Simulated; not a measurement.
# C₈H₁₆: one molecule under many settings, part 2 of 2

Gaussian basis; the settings change from run to run.

### Step 8. LC-wPBE/def2-SVPD

Options: a grid of angular degree 23, high accuracy.

in.yaml reads:

```yaml
crystal:
  periodic: [false, false, false]
  atoms:
    - {symbol: C, position_ang: [0.622290, -1.081404, -1.526323]}
    - {symbol: C, position_ang: [0.890041, -0.638778, -0.092258]}
    - {symbol: C, position_ang: [0.081157, -1.460249, 0.913243]}
    - {symbol: C, position_ang: [-1.405752, -1.133533, 0.877236]}
    - {symbol: C, position_ang: [-1.641873, 0.353022, 1.101294]}
    - {symbol: C, position_ang: [-0.844919, 1.195300, 0.115617]}
    - {symbol: C, position_ang: [0.643437, 0.859531, 0.148742]}
    - {symbol: C, position_ang: [1.436146, 1.751919, -0.791437]}
    - {symbol: H, position_ang: [-0.403592, -0.878060, -1.841446]}
    - {symbol: H, position_ang: [1.287922, -0.581604, -2.232596]}
    - {symbol: H, position_ang: [0.786548, -2.157549, -1.626792]}
    - {symbol: H, position_ang: [1.953241, -0.824707, 0.107600]}
    - {symbol: H, position_ang: [0.460887, -1.254361, 1.921730]}
    - {symbol: H, position_ang: [0.241231, -2.528331, 0.732774]}
    - {symbol: H, position_ang: [-1.934665, -1.720435, 1.634179]}
    - {symbol: H, position_ang: [-1.829709, -1.428767, -0.089393]}
    - {symbol: H, position_ang: [-1.336053, 0.613668, 2.122647]}
    - {symbol: H, position_ang: [-2.708168, 0.587192, 1.027222]}
    - {symbol: H, position_ang: [-0.980497, 2.260356, 0.331539]}
    - {symbol: H, position_ang: [-1.232299, 1.040875, -0.899096]}
    - {symbol: H, position_ang: [0.992643, 1.062136, 1.171588]}
    - {symbol: H, position_ang: [1.071539, 1.675373, -1.819257]}
    - {symbol: H, position_ang: [1.352760, 2.800452, -0.493756]}
    - {symbol: H, position_ang: [2.497687, 1.487957, -0.793054]}
basis:
  gaussian: {orbitals: def2-SVPD, final_grid: {core_spheres: 8, valence_spheres: 7, degree: 23}}
hamiltonian: {xc: {name: LC-wPBE}}
accuracy: high
output: {forces: true}
```

On the command line:

```
dft run in.yaml --threads 4 --pin off --events-out ev --progress --plain --max-ram 66560MiB --backend cuda --devices 0, --max-vram 37GiB
```

The program printed, cut to the lines that bear on the results:

```text
Functional definition: LC-wPBE
  name "LC-wPBE"
  cite "Vydrov & Scuseria, J. Chem. Phys. 125, 234109 (2006) doi:10.1063/1.2409292"
  cite "Heyd & Scuseria, J. Chem. Phys. 120, 7274 (2004) doi:10.1063/1.1668634"
  cite "Ernzerhof & Perdew, J. Chem. Phys. 109, 3313 (1998) doi:10.1063/1.476928"
  cite "Perdew, Burke & Ernzerhof, Phys. Rev. Lett. 77, 3865 (1996) doi:10.1103/PhysRevLett.77.3865"
  parent pbe
[...]
5841 factors; integrals over basis functions are off by at most 3.3e-9 eV
1286 factors; integrals over basis functions are off by at most 2.7e-9 eV
[...]
mean field -8547.59032458 eV, -314.1181506635 hartree, gradient 2.7e-8 eV, S^2 0.000000; 0 other end points of the search recorded, 0 dependent functions left out
[...]
reference -8547.59032458 eV, -314.1181506635 hartree; 32, 32 occupied and 256, 256 virtual orbitals, 5841 factors
[...]
Atom 14 at    -1.934665    -1.720435     1.634179 Å, force    -0.073859    -0.084798     0.106768 eV/Å
Atom 15 at    -1.829709    -1.428767    -0.089393 Å, force    -0.059268    -0.043153    -0.137786 eV/Å
Atom 16 at    -1.336053     0.613668     2.122647 Å, force     0.038712     0.038607     0.140905 eV/Å
Atom 17 at    -2.708168     0.587192     1.027222 Å, force    -0.148577     0.037329    -0.012436 eV/Å
Atom 18 at    -0.980497     2.260356     0.331539 Å, force    -0.020037     0.136310     0.031824 eV/Å
Atom 19 at    -1.232299     1.040875    -0.899096 Å, force    -0.052968    -0.028953    -0.138681 eV/Å
Atom 20 at     0.992643     1.062136     1.171588 Å, force     0.047322     0.024113     0.124485 eV/Å
Atom 21 at     1.071539     1.675373    -1.819257 Å, force    -0.063776    -0.007418    -0.158606 eV/Å
Atom 22 at     1.352760     2.800452    -0.493756 Å, force    -0.008424     0.147403     0.043976 eV/Å
Atom 23 at     2.497687     1.487957    -0.793054 Å, force     0.150324    -0.037793     0.001513 eV/Å
Dipole moment:     0.005316    -0.003083     0.023390 e Å
```

It took 8 s on 1 × H100 (card shared with other runs) with 4 threads of AMD EPYC 7R13, shared host; peak host memory 1.4 GiB.

Largest force 0.171 eV/Å, dipole 0.12 D.

### Step 9. B97/6-31G

Set apart from the defaults: charge +1, multiplicity 2, a grid of angular degree 11.

in.yaml: that of step 8 with these lines changed.

```diff
@@ -28,5 +28,6 @@
 basis:
-  gaussian: {orbitals: def2-SVPD, final_grid: {core_spheres: 8, valence_spheres: 7, degree: 23}}
-hamiltonian: {xc: {name: LC-wPBE}}
-accuracy: high
+  gaussian: {orbitals: 6-31G, final_grid: {core_spheres: 5, valence_spheres: 4, degree: 11}}
+total_charge: 1
+magnetization: {spin_polarized: true, initial_magnetization: 1}
+hamiltonian: {xc: {name: B97}}
 output: {forces: true}
```

On the command line:

```
dft run in.yaml --threads 4 --pin off --events-out ev --progress --plain --max-ram 66560MiB --backend cpu
```

The program printed, cut to the lines that bear on the results:

```text
Functional definition: B97
  name "B97"
  cite "Becke, J. Chem. Phys. 107, 8554 (1997) doi:10.1063/1.475007"
[...]
      + integral(e_c_pw_opposite_spin*poly(b97_u_opposite, cos0, cos1, cos2))
1528 factors; integrals over basis functions are off by at most 1.6e-4 eV
[...]
mean field -8543.43262141 eV, -313.9653578901 hartree, gradient 1.9e-7 eV, S^2 0.751493; 8 other end points of the search recorded, 0 dependent functions left out
[...]
reference -8543.43267657 eV, -313.9653599172 hartree; 32, 31 occupied and 72, 73 virtual orbitals, 1528 factors
Total energy: -8543.43267657 eV, -313.9653599172 hartree
Atom 0 at     0.622290    -1.081404    -1.526323 Å, force     0.365503     0.217293    -0.084511 eV/Å
Atom 1 at     0.890041    -0.638778    -0.092258 Å, force    -1.441666    -2.822029    -1.180497 eV/Å
[...]
Atom 14 at    -1.934665    -1.720435     1.634179 Å, force    -0.222099     0.082221     0.056704 eV/Å
Atom 15 at    -1.829709    -1.428767    -0.089393 Å, force    -0.015036    -0.444308    -0.151896 eV/Å
Atom 16 at    -1.336053     0.613668     2.122647 Å, force    -0.153623     0.413763     0.157047 eV/Å
Atom 17 at    -2.708168     0.587192     1.027222 Å, force    -0.580127    -0.277583    -0.110355 eV/Å
Atom 18 at    -0.980497     2.260356     0.331539 Å, force     0.524618     0.420149     0.298403 eV/Å
Atom 19 at    -1.232299     1.040875    -0.899096 Å, force     0.075626    -0.239477     0.009477 eV/Å
Atom 20 at     0.992643     1.062136     1.171588 Å, force     0.034456     0.343669     0.098957 eV/Å
Atom 21 at     1.071539     1.675373    -1.819257 Å, force    -0.090718    -0.096100    -0.045952 eV/Å
Atom 22 at     1.352760     2.800452    -0.493756 Å, force     0.109525     0.244852     0.240331 eV/Å
Atom 23 at     2.497687     1.487957    -0.793054 Å, force     0.237638     0.051984     0.088005 eV/Å
Dipole moment:    -0.040522    -0.016929     0.126657 e Å
```

Wall time 14 s (4 threads of AMD EPYC 7R13, shared host).

Largest force 3.520 eV/Å, ⟨S²⟩ 0.751.

### Step 10. wB97M-V/cc-pVTZ

in.yaml: that of step 9 with these lines changed.

```diff
@@ -28,6 +28,4 @@
 basis:
-  gaussian: {orbitals: 6-31G, final_grid: {core_spheres: 5, valence_spheres: 4, degree: 11}}
-total_charge: 1
-magnetization: {spin_polarized: true, initial_magnetization: 1}
-hamiltonian: {xc: {name: B97}}
+  gaussian: {orbitals: cc-pVTZ}
+hamiltonian: {xc: {name: wB97M-V}}
 output: {forces: true}
```

On the command line:

```
dft run in.yaml --threads 4 --pin off --events-out ev --progress --plain --max-ram 66560MiB --backend cuda --devices 0, --max-vram 37GiB
```

The program printed, cut to the lines that bear on the results:

```text
Functional definition: wB97M-V
  name "wB97M-V"
  cite "Mardirossian & Head-Gordon, J. Chem. Phys. 144, 214110 (2016) doi:10.1063/1.4952647"
  cite "Becke, J. Chem. Phys. 107, 8554 (1997) doi:10.1063/1.475007"
  cite "Vydrov & Van Voorhis, J. Chem. Phys. 133, 244103 (2010) doi:10.1063/1.3521275"
  # Of w^i u^j: cxij and so on, Table III.
[...]
  gx(w, u) = 1 - cx + cx01*u + cx10*w
  gss(w, u) = css00 + css04*u^4 + css10*w + css20*w^2 + css43*w^4*u^3
  gos(w, u) = cos00 + cos10*w + (cos20 + cos21*u)*w^2 + (cos60 + cos61*u)*w^6
[...]
      + integral(e_c_pw_mod_opposite_spin*gos(b97_w_opposite, b97_u_opposite)) + vv10(b, c)
2272 factors; their error is unknown
645 factors; integrals over basis functions are off by at most 5.9e-6 eV
[...]
Atom 14 at    -1.934665    -1.720435     1.634179 Å, force     0.042874     0.047801    -0.059820 eV/Å
Atom 15 at    -1.829709    -1.428767    -0.089393 Å, force     0.030625     0.025864     0.057519 eV/Å
Atom 16 at    -1.336053     0.613668     2.122647 Å, force    -0.008933    -0.020862    -0.069007 eV/Å
Atom 17 at    -2.708168     0.587192     1.027222 Å, force     0.085500    -0.019402     0.005326 eV/Å
Atom 18 at    -0.980497     2.260356     0.331539 Å, force     0.012996    -0.074723    -0.015023 eV/Å
Atom 19 at    -1.232299     1.040875    -0.899096 Å, force     0.023627     0.000627     0.056394 eV/Å
Atom 20 at     0.992643     1.062136     1.171588 Å, force    -0.027040    -0.013529    -0.060891 eV/Å
Atom 21 at     1.071539     1.675373    -1.819257 Å, force     0.015373     0.003026     0.067672 eV/Å
Atom 22 at     1.352760     2.800452    -0.493756 Å, force     0.003752    -0.077471    -0.019952 eV/Å
Atom 23 at     2.497687     1.487957    -0.793054 Å, force    -0.074101     0.011315    -0.001295 eV/Å
Dipole moment:     0.003402    -0.003412     0.022594 e Å
```

Wall time 6.5 s (1 × H100 (card shared with other runs) with 4 threads of AMD EPYC 7R13, shared host).

Largest force 0.251 eV/Å, dipole 0.11 D.

### Step 11. The runs in one table

| level | charge | multiplicity | geometry | functions | energy (eV) | time |
| --- | --- | --- | --- | --- | --- | --- |
| LC-wPBE/aug-cc-pVDZ | 0 | 1 | relaxed, point charge | 328 | -8555.372 | 6 s |
| wPBEh/aug-cc-pVDZ | 0 | 1 | scaled | 328 | -8547.922 | 4.1 s |
| SPW92/def2-SVP | 0 | 1 | shaken | 192 | -8470.014 | 1.8 s |
| PBE0/cc-pVDZ | 1 | 2 | shaken | 192 | -8528.198 | 6.5 s |
| BLYP/6-31G* | 0 | 3 | scaled | 152 | -8539.600 | 24 s |
| CCSD(T)/6-31++G** | 0 | 1 | scaled | 248 | -8535.306 | 4.3 s |
| LC-wPBE/def2-SVPD | 0 | 1 | relaxed | 288 | -8547.590 | 8 s |
| B97/6-31G | 1 | 2 | relaxed | 104 | -8543.433 | 14 s |
| wB97M-V/cc-pVTZ | 0 | 1 | relaxed | 464 | -8556.064 | 6.5 s |

### Step 12. What came out

What follows sums up all 2 parts.

| quantity | value |
| --- | --- |
| runs | 9 |
| quickest | SPW92/def2-SVP, 1.8 s |
| slowest | BLYP/6-31G*, 24 s |
| spread of total energies, same state and geometry | 8.5 eV |
| dipole, same state and geometry | 0.11 to 0.12 D |

BLYP/6-31G* took 14 times as long as SPW92/def2-SVP. The jobs differ in tasks and options as well as level. The totals spread over 8 eV; they can't be compared across methods or bases. At the PBE0-D4/def2-TZVP geometry and in the same state, runs without warnings or point charges leave forces up to 0.25 eV/Å (wB97M-V/cc-pVTZ), against 5.3 eV/Å where the atoms were moved.
